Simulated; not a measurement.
# Ga3As2N: a trial structure relaxed, part 2 of 3

The task: take a trial cell of Ga3As2N to zero force and stress.

DFT PBE, scalar-relativistic, plane waves, PAW. The steps go on from the part before.

## (3) A loose first relaxation

File input.yaml:

```yaml
crystal:
  lattice:
    - [-1.88503942, 1.88503942, 7.99754493]
    - [1.88503942, -1.88503942, 7.99754493]
    - [1.88503942, 1.88503942, -7.99754493]
  atoms:
    - { symbol: Ga, position: [0.83333333, 0.83333333, 0.0] }
    - { symbol: Ga, position: [0.5, 0.5, 0.0] }
    - { symbol: Ga, position: [0.16666667, 0.16666667, 0.0] }
    - { symbol: As, position: [0.58333333, 0.08333333, 0.5] }
    - { symbol: As, position: [0.91666667, 0.41666667, 0.5] }
    - { symbol: "N", position: [0.25, 0.75, 0.5] }
basis:
  ecutwfc: 420
kpoints:
  mp_grid: { grid: [6, 6, 6] }
hamiltonian:
  xc: pbe
scf:
  occupations: { method: gaussian, width: 0.1 }
  lower_state_search: "off"
output:
  forces: true
  stress: true
  eigenvalues: true
relax:
  adjacent_minimum: "off"
  f_tol: 0.04
  max_steps: 70
  cell: { stress_tol: 0.4 }
```

Run with:

```sh
dft run input.yaml --threads 1 --pin off --max-ram 2560MiB --backend cpu --events-out ev --progress --plain --runs-dir out
```

Log:

```text
Warning: RAYON_NUM_THREADS=1 ignored (pool sized by the plan → 1); use --threads N
basis.fft_grid_basis auto: the FFT boxes are laid along the combinations [[1, 0, 1], [0, 1, 1], [0, 0, 1]] of the cell's own vectors, 3.770, 3.770 and 8.430 Å long. The dense box has 27×27×60 points. Along the cell's own vectors, as sized, it would have 60×60×60, 4.94 times as many. Of the 8 symmetry operations that the crystal satisfies within crystal.symmetry.tolerance (time reversal apart; of a slab, those that keep its plane) the dense box along the cell's own vectors carries 8, and the one as laid loses 6 of those. basis.fft_grid_basis: typed keeps the cell's own vectors: state it where this run's energies or levels are differenced outside the engine with another run's, or held beside a run that keeps those vectors.
Engine: dft, x86_64-unknown-linux-gnu
Pseudopotentials: kind: paw
Pseudopotential: Ga, paw, valence charge 13, recommended cutoff 420 eV (normal), Ga.paw
Pseudopotential: As, paw, valence charge 15, recommended cutoff 420 eV (normal), As.paw
Pseudopotential: N, paw, valence charge 5, recommended cutoff 420 eV (normal), N.paw
Functional definition: PBE
  parameter kappa = 0.804
  parameter beta = 0.06672455060314922
  exchange = pbe_x(kappa = kappa, mu = beta*pi^2/3)
  correlation = pbe_c(beta = beta)
Crystal: 6 atoms, lattice volume = 113.673 Å³
Basis set: ecut = 420 eV, 2191 PW (Γ), FFT grids on a1+a3, a2+a3, a3, exchange–correlation on 54×54×120 points (8 copies of the dense FFT grid, shifted against one another)
Bands: 45, of which v1, the nominal top of the filled ones, is band 37 counted from 1 (36 counted from 0)
Symmetry: 8 space group operations
Space group: I-4m2 (ITA 119), of the structure as read, at distance tolerance 4.8e-5 Å
k-points: 30 of 216 (time reversal used)
Non-local potential: Ga, projectors of the file, l = 0: 2, l = 1: 2, l = 2: 3, l = 3: 1
Non-local potential: As, projectors of the file, l = 0: 2, l = 1: 2, l = 2: 3, l = 3: 1
Non-local potential: N, projectors of the file, l = 0: 2, l = 1: 2, l = 2: 1
PAW form: soft (Blöchl's): semilocal exchange-correlation on the pseudo side does not see the compensation charge
PAW one-centre angular grid: Ga, 590 points (default); XC on 64 Gauss nodes
PAW one-centre angular grid: As, 590 points (default); XC on 64 Gauss nodes
PAW one-centre angular grid: N, 110 points (default); XC on 64 Gauss nodes
Initial density: superposition of atomic densities (neutral atoms: chi_scale 0, normalization atom), corrected by the library's trained network
Initial wavefunctions: pseudopotential atomic-orbital guess
Functional: x = pbe(κ = 0.804, μ = 0.2195149727645171), c = pbe(β = 0.06672455060314922)
SCF iter   1: F=—  HF=-21444.649168 eV  |F-HF|=—  |Δ(HF+E_count)|=         —  Δρ=1.52e-3  dr2=2.51e-3  ethr=1.77e-3  ⟨swp⟩=6.2  Hψ=5401  notcnv=0
preconditioner: auto → Resta (q_TF=auto, 2.540 Å⁻¹)  ε∞=4.0  [insulator: Δε(μ)=0.557 eV  Ē_g=14.874 eV  σ=0.100 eV  W_gap=1.00  n_scr=34 (ndim 8)  ℏωp=25.6 eV  f_vac=0.055  D(μ)=0.00/eV (n_scr^D=0)  ε∞_Penn≈4.0]
SCF iter   2: F=—  HF=-21444.648829 eV  |F-HF|=—  |Δ(HF+E_count)|=   3.39e-4  Δρ=8.76e-4  dr2=9.26e-4  ethr=3.40e-6  ⟨swp⟩=2.0  Hψ=2697  notcnv=0
SCF iter   3: F=—  HF=-21444.648940 eV  |F-HF|=—  |Δ(HF+E_count)|=   1.10e-4  Δρ=4.79e-4  dr2=3.73e-4  ethr=1.25e-6  ⟨swp⟩=2.0  Hψ=2370  notcnv=0
SCF iter   4: F=—  HF=-21444.649050 eV  |F-HF|=—  |Δ(HF+E_count)|=   1.11e-4  Δρ=1.29e-4  dr2=1.99e-5  ethr=5.03e-7  ⟨swp⟩=2.0  Hψ=1627  notcnv=0
SCF iter   5: F=—  HF=-21444.649060 eV  |F-HF|=—  |Δ(HF+E_count)|=   9.62e-6  Δρ=8.56e-5  dr2=1.09e-5  ethr=2.70e-8  ⟨swp⟩=2.0  Hψ=2377  notcnv=0
SCF iter   6: F=—  HF=-21444.649063 eV  |F-HF|=—  |Δ(HF+E_count)|=   3.27e-6  Δρ=3.58e-5  dr2=2.23e-6  ethr=1.47e-8  ⟨swp⟩=2.0  Hψ=1486  notcnv=0
SCF iter   7: F=—  HF=-21444.649065 eV  |F-HF|=—  |Δ(HF+E_count)|=   1.41e-6  Δρ=1.34e-5  dr2=2.14e-7  ethr=3.01e-9  ⟨swp⟩=2.0  Hψ=2377  notcnv=0
SCF iter   8: F=-21444.649065 eV  HF=-21444.649065 eV  |F-HF|=2.28e-8  |Δ(HF+E_count)|=   3.36e-8  Δρ=5.70e-6  dr2=2.83e-8  ethr=1.35e-10  ⟨swp⟩=7.7  Hψ=5642  notcnv=0
SCF 1 converged in 8 iterations: F = -21444.649065 eV  dr2 = 2.83e-8
relax step   1: F+E_penalty+E_count = -21444.64906471 eV  Δ(F+E_penalty+E_count) = +0.000e0 eV  max|allowed force component| = 3.815e0 eV/Å  Δτ_max = 0.0000 Å  P = +5.755 GPa  Ω = 113.673 Å³  (8 SCF iters, dr2 threshold 1.00e-7 eV, accepted)
Crystal: 6 atoms, lattice volume = 114.775 Å³
Basis set: ecut = 420 eV, 2223 PW (Γ), FFT grids on a1+a3, a2+a3, a3, exchange–correlation on 54×54×120 points (8 copies of the dense FFT grid, shifted against one another)
Initial density: handed on by an earlier stage of this run
Initial wavefunctions: those handed on with the density
iter 1 solved again at ethr=2.59e-4 eV; its pass at ethr=3.10e-3 eV (dr2=1.92e-1 eV) is discarded
SCF iter   1: F=—  HF=-21445.848889 eV  |F-HF|=—  |Δ(HF+E_count)|=         —  Δρ=2.11e-2  dr2=1.92e-1  ethr=2.59e-4  ⟨swp⟩=1.0  Hψ=6266  notcnv=0
preconditioner: auto → Resta (q_TF=auto, 2.536 Å⁻¹)  ε∞=3.9  [insulator: Δε(μ)=0.665 eV  Ē_g=14.927 eV  σ=0.100 eV  W_gap=0.73  n_scr=34 (ndim 8)  ℏωp=25.5 eV  f_vac=0.048  D(μ)=0.21/eV (n_scr^D=0)  ε∞_Penn≈3.9]
SCF iter   2: F=—  HF=-21445.815616 eV  |F-HF|=—  |Δ(HF+E_count)|=   3.33e-2  Δρ=9.84e-3  dr2=5.36e-2  ethr=2.59e-4  ⟨swp⟩=2.0  Hψ=2134  notcnv=0
SCF iter   3: F=—  HF=-21445.809941 eV  |F-HF|=—  |Δ(HF+E_count)|=   5.68e-3  Δρ=4.86e-3  dr2=1.73e-2  ethr=7.25e-5  ⟨swp⟩=2.1  Hψ=1822  notcnv=0  defer=2
SCF iter   4: F=—  HF=-21445.809224 eV  |F-HF|=—  |Δ(HF+E_count)|=   7.17e-4  Δρ=8.35e-4  dr2=1.32e-3  ethr=2.34e-5  ⟨swp⟩=2.0  Hψ=1937  notcnv=0  defer=2
SCF iter   5: F=—  HF=-21445.809367 eV  |F-HF|=—  |Δ(HF+E_count)|=   1.43e-4  Δρ=6.56e-4  dr2=3.74e-4  ethr=1.78e-6  ⟨swp⟩=2.0  Hψ=2140  notcnv=0  defer=2
SCF iter   6: F=—  HF=-21445.809204 eV  |F-HF|=—  |Δ(HF+E_count)|=   1.63e-4  Δρ=1.18e-4  dr2=1.67e-5  ethr=5.05e-7  ⟨swp⟩=2.0  Hψ=2127  notcnv=0  defer=2
SCF iter   7: F=—  HF=-21445.809231 eV  |F-HF|=—  |Δ(HF+E_count)|=   2.66e-5  Δρ=2.52e-5  dr2=8.48e-7  ethr=2.26e-8  ⟨swp⟩=2.0  Hψ=2029  notcnv=0  defer=2
SCF iter   8: F=-21445.809231 eV  HF=-21445.809232 eV  |F-HF|=5.49e-7  |Δ(HF+E_count)|=   1.22e-6  Δρ=1.62e-5  dr2=2.53e-7  ethr=8.11e-10  ⟨swp⟩=7.1  Hψ=5887  notcnv=0
SCF 2 converged in 8 iterations: F = -21445.809231 eV  dr2 = 2.53e-7
relax step   2: F+E_penalty+E_count = -21445.80923125 eV  Δ(F+E_penalty+E_count) = -1.160e0 eV  max|allowed force component| = 1.563e0 eV/Å  Δτ_max = 0.1998 Å  P = +1.399 GPa  Ω = 114.775 Å³  energy of the carried Pulay correction = -8.069e-4 eV  (8 SCF iters, dr2 threshold 6.00e-7 eV, accepted)
Crystal: 6 atoms, lattice volume = 113.813 Å³
iter 1 solved again at ethr=2.02e-4 eV; its pass at ethr=3.10e-3 eV (dr2=1.50e-1 eV) is discarded
SCF iter   1: F=—  HF=-21446.079841 eV  |F-HF|=—  |Δ(HF+E_count)|=         —  Δρ=1.88e-2  dr2=1.50e-1  ethr=2.02e-4  ⟨swp⟩=1.1  Hψ=7228  notcnv=0
preconditioner: auto → LDOS  [metal: Δε(μ)=0.114 eV  Ē_g=14.890 eV  σ=0.100 eV  W_gap=0.50  n_scr=34 (ndim 8)  ℏωp=25.6 eV  f_vac=0.045  D(μ)=0.66/eV (n_scr^D=2)  β→1.0]
SCF iter   2: F=—  HF=-21446.074292 eV  |F-HF|=—  |Δ(HF+E_count)|=   5.55e-3  Δρ=9.05e-3  dr2=1.02e-1  ethr=2.02e-4  ⟨swp⟩=2.2  Hψ=2405  notcnv=0
SCF iter   3: F=—  HF=-21446.055743 eV  |F-HF|=—  |Δ(HF+E_count)|=   1.85e-2  Δρ=3.31e-3  dr2=1.96e-2  ethr=1.37e-4  ⟨swp⟩=2.0  Hψ=2474  notcnv=0  defer=22
SCF iter   4: F=—  HF=-21446.052525 eV  |F-HF|=—  |Δ(HF+E_count)|=   3.22e-3  Δρ=7.99e-4  dr2=8.33e-4  ethr=2.64e-5  ⟨swp⟩=1.6  Hψ=1513  notcnv=0  defer=22
SCF iter   5: F=—  HF=-21446.052385 eV  |F-HF|=—  |Δ(HF+E_count)|=   1.39e-4  Δρ=1.47e-4  dr2=1.15e-4  ethr=1.13e-6  ⟨swp⟩=2.0  Hψ=2092  notcnv=0  defer=22
SCF iter   6: F=—  HF=-21446.052380 eV  |F-HF|=—  |Δ(HF+E_count)|=   5.00e-6  Δρ=3.16e-5  dr2=5.58e-7  ethr=8.11e-10  ⟨swp⟩=8.3  Hψ=7108  notcnv=0
SCF iter   7: F=-21446.052381 eV  HF=-21446.052381 eV  |F-HF|=4.13e-9  |Δ(HF+E_count)|=   7.32e-7  Δρ=5.68e-6  dr2=1.89e-8  ethr=7.54e-10  ⟨swp⟩=3.9  Hψ=5222  notcnv=0
SCF 3 converged in 7 iterations: F = -21446.052381 eV  dr2 = 1.89e-8
relax step   3: F+E_penalty+E_count = -21446.05238091 eV  Δ(F+E_penalty+E_count) = -2.431e-1 eV  max|allowed force component| = 1.880e-1 eV/Å  Δτ_max = 0.1669 Å  P = +0.635 GPa  Ω = 113.813 Å³  energy of the carried Pulay correction = -1.029e-4 eV  (7 SCF iters, dr2 threshold 6.00e-7 eV, accepted)
Crystal: 6 atoms, lattice volume = 114.618 Å³
Basis set: ecut = 420 eV, 2215 PW (Γ), FFT grids on a1+a3, a2+a3, a3, exchange–correlation on 54×54×120 points (8 copies of the dense FFT grid, shifted against one another)
iter 1 solved again at ethr=9.43e-6 eV; its pass at ethr=3.10e-3 eV (dr2=6.98e-3 eV) is discarded
SCF iter   1: F=—  HF=-21446.086872 eV  |F-HF|=—  |Δ(HF+E_count)|=         —  Δρ=2.44e-3  dr2=7.00e-3  ethr=9.43e-6  ⟨swp⟩=1.3  Hψ=6823  notcnv=0
preconditioner: auto → Resta (q_TF=auto, 2.536 Å⁻¹)  ε∞=4.0  [insulator: Δε(μ)=0.213 eV  Ē_g=14.783 eV  σ=0.100 eV  W_gap=0.71  n_scr=34 (ndim 8)  ℏωp=25.5 eV  f_vac=0.045  D(μ)=0.24/eV (n_scr^D=0)  ε∞_Penn≈4.0]
SCF iter   2: F=—  HF=-21446.086044 eV  |F-HF|=—  |Δ(HF+E_count)|=   8.28e-4  Δρ=1.25e-3  dr2=1.57e-3  ethr=9.43e-6  ⟨swp⟩=2.0  Hψ=1512  notcnv=0
SCF iter   3: F=—  HF=-21446.086108 eV  |F-HF|=—  |Δ(HF+E_count)|=   6.38e-5  Δρ=6.29e-4  dr2=4.61e-4  ethr=2.12e-6  ⟨swp⟩=2.5  Hψ=1849  notcnv=0
SCF iter   4: F=—  HF=-21446.086074 eV  |F-HF|=—  |Δ(HF+E_count)|=   3.33e-5  Δρ=2.20e-4  dr2=7.41e-5  ethr=6.22e-7  ⟨swp⟩=2.0  Hψ=1951  notcnv=0
SCF iter   5: F=—  HF=-21446.086079 eV  |F-HF|=—  |Δ(HF+E_count)|=   4.06e-6  Δρ=5.97e-5  dr2=3.11e-6  ethr=1.00e-7  ⟨swp⟩=2.0  Hψ=1551  notcnv=0
SCF iter   6: F=-21446.086081 eV  HF=-21446.086080 eV  |F-HF|=3.59e-7  |Δ(HF+E_count)|=   1.84e-6  Δρ=2.77e-5  dr2=5.88e-7  ethr=8.11e-10  ⟨swp⟩=6.6  Hψ=5907  notcnv=0
SCF 4 converged in 6 iterations: F = -21446.086081 eV  dr2 = 5.88e-7
relax step   4: F+E_penalty+E_count = -21446.08608072 eV  Δ(F+E_penalty+E_count) = -3.370e-2 eV  max|allowed force component| = 5.160e-2 eV/Å  Δτ_max = 0.0141 Å  P = +0.074 GPa  Ω = 114.618 Å³  energy of the carried Pulay correction = -6.928e-4 eV  (6 SCF iters, dr2 threshold 6.00e-7 eV, accepted)
Crystal: 6 atoms, lattice volume = 114.633 Å³
Basis set: ecut = 420 eV, 2231 PW (Γ), FFT grids on a1+a3, a2+a3, a3, exchange–correlation on 54×54×120 points (8 copies of the dense FFT grid, shifted against one another)
iter 1 solved again at ethr=1.09e-6 eV; its pass at ethr=3.10e-3 eV (dr2=8.05e-4 eV) is discarded
SCF iter   1: F=—  HF=-21446.087063 eV  |F-HF|=—  |Δ(HF+E_count)|=         —  Δρ=9.68e-4  dr2=8.41e-4  ethr=1.09e-6  ⟨swp⟩=2.0  Hψ=5872  notcnv=0
preconditioner: auto → Resta (q_TF=auto, 2.536 Å⁻¹)  ε∞=4.0  [insulator: Δε(μ)=0.226 eV  Ē_g=14.780 eV  σ=0.100 eV  W_gap=0.72  n_scr=34 (ndim 8)  ℏωp=25.5 eV  f_vac=0.045  D(μ)=0.23/eV (n_scr^D=0)  ε∞_Penn≈4.0]
SCF iter   2: F=—  HF=-21446.086953 eV  |F-HF|=—  |Δ(HF+E_count)|=   1.10e-4  Δρ=4.70e-4  dr2=1.31e-4  ethr=1.09e-6  ⟨swp⟩=2.0  Hψ=1488  notcnv=0
SCF iter   3: F=—  HF=-21446.086949 eV  |F-HF|=—  |Δ(HF+E_count)|=   4.43e-6  Δρ=2.41e-4  dr2=4.48e-5  ethr=1.78e-7  ⟨swp⟩=2.0  Hψ=2143  notcnv=0
SCF iter   4: F=—  HF=-21446.086950 eV  |F-HF|=—  |Δ(HF+E_count)|=   7.48e-7  Δρ=5.07e-5  dr2=3.97e-6  ethr=6.05e-8  ⟨swp⟩=2.1  Hψ=1729  notcnv=0
SCF iter   5: F=—  HF=-21446.086951 eV  |F-HF|=—  |Δ(HF+E_count)|=   8.27e-7  Δρ=1.82e-5  dr2=3.57e-7  ethr=5.37e-9  ⟨swp⟩=2.0  Hψ=2133  notcnv=0
SCF iter   6: F=-21446.086951 eV  HF=-21446.086951 eV  |F-HF|=4.49e-8  |Δ(HF+E_count)|=   7.96e-9  Δρ=7.70e-6  dr2=4.99e-8  ethr=2.25e-10  ⟨swp⟩=6.0  Hψ=5752  notcnv=0
SCF 5 converged in 6 iterations: F = -21446.086951 eV  dr2 = 4.99e-8
relax step   5: F+E_penalty+E_count = -21446.08695052 eV  Δ(F+E_penalty+E_count) = -8.698e-4 eV  max|allowed force component| = 4.605e-3 eV/Å  Δτ_max = 0.0075 Å  P = +0.016 GPa  Ω = 114.633 Å³  energy of the carried Pulay correction = -7.037e-4 eV  (6 SCF iters, dr2 threshold 1.66e-7 eV, accepted)
Initial wavefunctions: pseudopotential atomic-orbital guess (no wavefunctions were taken with the density)
iter 1 solved again at ethr=2.65e-8 eV; its pass at ethr=3.10e-3 eV (dr2=1.96e-5 eV) is discarded
SCF iter   1: F=—  HF=-21446.086283 eV  |F-HF|=—  |Δ(HF+E_count)|=         —  Δρ=2.68e-4  dr2=1.99e-6  ethr=2.65e-8  ⟨swp⟩=2.2  Hψ=8158  notcnv=0
preconditioner: auto → Resta (q_TF=auto, 2.536 Å⁻¹)  ε∞=4.0  [insulator: Δε(μ)=0.232 eV  Ē_g=14.780 eV  σ=0.100 eV  W_gap=0.72  n_scr=34 (ndim 8)  ℏωp=25.5 eV  f_vac=0.045  D(μ)=0.23/eV (n_scr^D=0)  ε∞_Penn≈4.0]
SCF iter   2: F=—  HF=-21446.087363 eV  |F-HF|=—  |Δ(HF+E_count)|=   1.08e-3  Δρ=1.36e-4  dr2=5.75e-7  ethr=2.69e-9  ⟨swp⟩=2.0  Hψ=1650  notcnv=0
SCF iter   3: F=—  HF=-21446.087725 eV  |F-HF|=—  |Δ(HF+E_count)|=   3.62e-4  Δρ=2.32e-5  dr2=4.32e-7  ethr=7.78e-10  ⟨swp⟩=2.0  Hψ=1900  notcnv=0
SCF iter   4: F=-21446.087731 eV  HF=-21446.087731 eV  |F-HF|=4.31e-9  |Δ(HF+E_count)|=   5.34e-6  Δρ=1.75e-6  dr2=3.39e-9  ethr=5.19e-12  ⟨swp⟩=4.3  Hψ=5762  notcnv=0
SCF 6 converged in 4 iterations: F = -21446.087731 eV  dr2 = 3.39e-9
relax step   6: F+E_penalty+E_count = -21446.08773065 eV  Δ(F+E_penalty+E_count) = -7.801e-4 eV  max|allowed force component| = 4.668e-3 eV/Å  Δτ_max = 0.0000 Å  P = +0.027 GPa  Ω = 114.633 Å³  stress off target by 3.03e-2 GPa  SCF on the basis re-selected at this cell (its energy is not comparable with the rows above)  (4 SCF iters)
basis re-selected at this cell: Δ(F+E_penalty+E_count) = -7.801e-4 eV, ΔP = +0.011 GPa vs the last step (what re-selecting the basis moved, of the pressure what is left beyond the Pulay correction that the steps carried, after the strain that the cell walked since its last selection, with what the two solves' SCF thresholds leave and, on support functions, any second-order correction that the steps lacked; it is no measure of the basis error at this ecutwfc). This SCF's stress stands 3.03e-2 GPa from its target on what of the cell is left free (relax.cell.stress_tol is 4.00e-1 GPa) and its largest allowed force component is 4.67e-3 eV/Å (relax.f_tol is 4.00e-2 eV/Å): within both
SCF converged after 4 iterations
Free energy (F): -21446.087731 eV
Harris-Foulkes:  -21446.087731 eV  (|F-HF|=4.31e-9)
Internal energy: -21446.086602 eV  (E = F + TS)
E sigma→0 (E₀):  -21446.087167 eV
Entropy (-TS):   -0.001128 eV (-0.188 meV/atom)
Fermi energy:    8.616795 eV
--- Per-component energies (eV) ---
  E_band       = -646.019397
  E_kinetic    = 679.722722
  E_local      = -9755.136401  (includes V_loc(G=0)·N_el)
  E_nonlocal   = -17.797700
  E_hartree    = 4824.805496
  E_xc         = -423.770865
  E_vxc        = -406.432982  (∫ρ·V_xc dr)
  E_paw        = -9768.214230  (= ΣΔE_a)
  E_vpaw       = -795.986025  (= ΣTr[D̂ρ^β])
  E_aug_tail   = -0.000277  (compensation charges beyond the density's cutoff)
  E_ewald      = -6985.695347
  E_smearing   = -0.001128  (= −TS)
  E_closure    = -0.000000  (closes the sum)
  Σ components = -21446.087731   (vs F -21446.087731, Δ=0.00e0)
--- Forces (eV/Å), atoms counted from 1 ---
  atom   1  Ga     0.00000000     0.00000000    -0.00466772
  atom   2  Ga    -0.00000000     0.00000000    -0.00000000
  atom   3  Ga     0.00000000     0.00000000     0.00466772
  atom   4  As    -0.00000000     0.00000000    -0.00413508
  atom   5  As     0.00000000     0.00000000     0.00413508
  atom   6  N     -0.00000000     0.00000000    -0.00000000
  max |Σ_I F_I| component: 1.73e-17 eV/Å
--- Stress (GPa, compression-positive) ---
        0.025181       0.000000       0.000000
        0.000000       0.025181       0.000000
        0.000000       0.000000       0.030303
  P = ⅓ Tr σ = 0.0269 GPa (0.269 kbar)
--- Band table (eV; the first three rows and the last of 30) ---
  k-point 0: bands = ["-26.4778", "-26.4778", "-26.4719", "-26.4719", "-26.4669", "-26.4669", "-26.4471", "-26.4468", "-26.4370", "-26.4366", "-6.9263", "-6.3365", "-6.3365", "-6.3353", "-6.2961", "-6.2563", "-6.2323", "-6.2222", "-6.2222", "-6.1960", "-6.1824", "-6.1824", "-6.1401", "-6.1382", "-6.1359", "-5.5214", "-3.4640", "-2.7506", "2.4182", "3.9245", "5.1119", "5.1119", "6.9139", "6.9139", "7.9595", "8.0704", "8.5749", "8.5749", "10.5814", "11.0601", "11.5581", "11.8875", "13.3580", "13.3580", "13.5959"]
  k-point 1: bands = ["-26.4781", "-26.4777", "-26.4714", "-26.4714", "-26.4672", "-26.4669", "-26.4461", "-26.4458", "-26.4372", "-26.4369", "-6.8861", "-6.3739", "-6.3706", "-6.2954", "-6.2808", "-6.2770", "-6.2261", "-6.2261", "-6.2036", "-6.1973", "-6.1891", "-6.1833", "-6.1448", "-6.1421", "-6.1319", "-5.2325", "-3.1678", "-2.4294", "2.0380", "3.2106", "4.7129", "4.9883", "5.9573", "6.3024", "6.6110", "7.3828", "7.6455", "9.9246", "11.6558", "11.8889", "12.6070", "13.3336", "13.3865", "13.7010", "14.1600"]
  k-point 2: bands = ["-26.4788", "-26.4777", "-26.4706", "-26.4706", "-26.4678", "-26.4670", "-26.4439", "-26.4439", "-26.4377", "-26.4376", "-6.8263", "-6.4243", "-6.4010", "-6.2778", "-6.2749", "-6.2357", "-6.2288", "-6.2062", "-6.2003", "-6.1905", "-6.1895", "-6.1757", "-6.1557", "-6.1555", "-6.1206", "-4.6869", "-2.3471", "-1.7606", "1.8459", "2.1588", "3.1190", "4.3089", "4.4907", "6.1407", "6.2901", "6.3547", "6.7548", "10.3640", "10.7027", "11.3211", "11.4338", "13.3676", "13.6231", "15.0064", "15.7003"]
  k-point 29: bands = ["-26.4778", "-26.4778", "-26.4719", "-26.4718", "-26.4669", "-26.4669", "-26.4471", "-26.4468", "-26.4369", "-26.4366", "-6.9259", "-6.3356", "-6.3356", "-6.3168", "-6.3059", "-6.2561", "-6.2547", "-6.2271", "-6.2271", "-6.1959", "-6.1784", "-6.1784", "-6.1415", "-6.1363", "-6.1346", "-5.4386", "-3.8857", "-2.2523", "1.8888", "4.7436", "5.0513", "5.0513", "6.2897", "7.2840", "7.2840", "8.1511", "8.1511", "9.9347", "10.2877", "11.3370", "11.3604", "12.0418", "12.9130", "13.5954", "13.5954"]
--- Relaxed structure (5 steps of the walk, 5 accepted, 1 SCFs on fresh bases) ---
  F+E_penalty+E_count = -21446.08773065 eV   max|allowed force component| = 4.668e-3 eV/Å   (the final SCF, on the basis selected at the relaxed cell)
  cell:  # Å, volume = 114.6334 Å³
    - [-1.8994237411984678, 1.8994237411984678, 7.943415902412033]
    - [1.8994237411984678, -1.8994237411984678, 7.943415902412033]
    - [1.8994237411984678, 1.8994237411984678, -7.943415902412033]
  atoms:
    - { symbol: Ga, position: [0.8108203156457687, 0.8108203156457687, 1.35946977723021e-33] }
    - { symbol: Ga, position: [0.5, 0.5, 5.122540159460209e-34] }
    - { symbol: Ga, position: [0.18917968435423127, 0.18917968435423127, -5.648424750934791e-34] }
    - { symbol: As, position: [0.5942719569673578, 0.09427195696735782, 0.5] }
    - { symbol: As, position: [0.9057280430326422, 0.40572804303264215, 0.5] }
    - { symbol: N, position: [0.25, 0.75, 0.5] }
```

It took 3 min on 1 thread of AMD EPYC (Zen 3), shared host; peak memory 0.46 GiB.

Step by step:

| step | energy from step 1 (eV/cell) | largest force component (eV/Å) | pressure (GPa) | volume (Å³) |
| --- | --- | --- | --- | --- |
| 1 | 0.0000 | 3.8148 | 5.75 | 113.67 |
| 2 | -1.1602 | 1.5629 | 1.40 | 114.77 |
| 3 | -1.4033 | 0.1880 | 0.63 | 113.81 |
| 4 | -1.4370 | 0.0516 | 0.07 | 114.62 |
| 5 | -1.4379 | 0.0046 | 0.02 | 114.63 |
| 6 | -1.4387 | 0.0047 | 0.03 | 114.63 |

Step 1 is the start. Step 6 repeats the geometry before it on a plane-wave basis chosen anew for that cell, so its energy need not be comparable with the rows above.

Lengths and angles in the start's conventional setting:

|  | before | after | change |
| --- | --- | --- | --- |
| a (Å) | 3.770 | 3.799 | +0.8 % |
| b (Å) | 3.770 | 3.799 | +0.8 % |
| c (Å) | 15.995 | 15.887 | -0.7 % |
| volume (Å³/atom) | 18.95 | 19.11 | +0.8 % |
| shortest distance (Å) | 2.309 | 2.131 | -7.7 % |
| space group (0.01 Å) | I-4m2 | I-4m2 | same |

The run keeps the 8 symmetry operations of the start, so it could not have lowered the symmetry.

(Continued in part 3 of 3.)
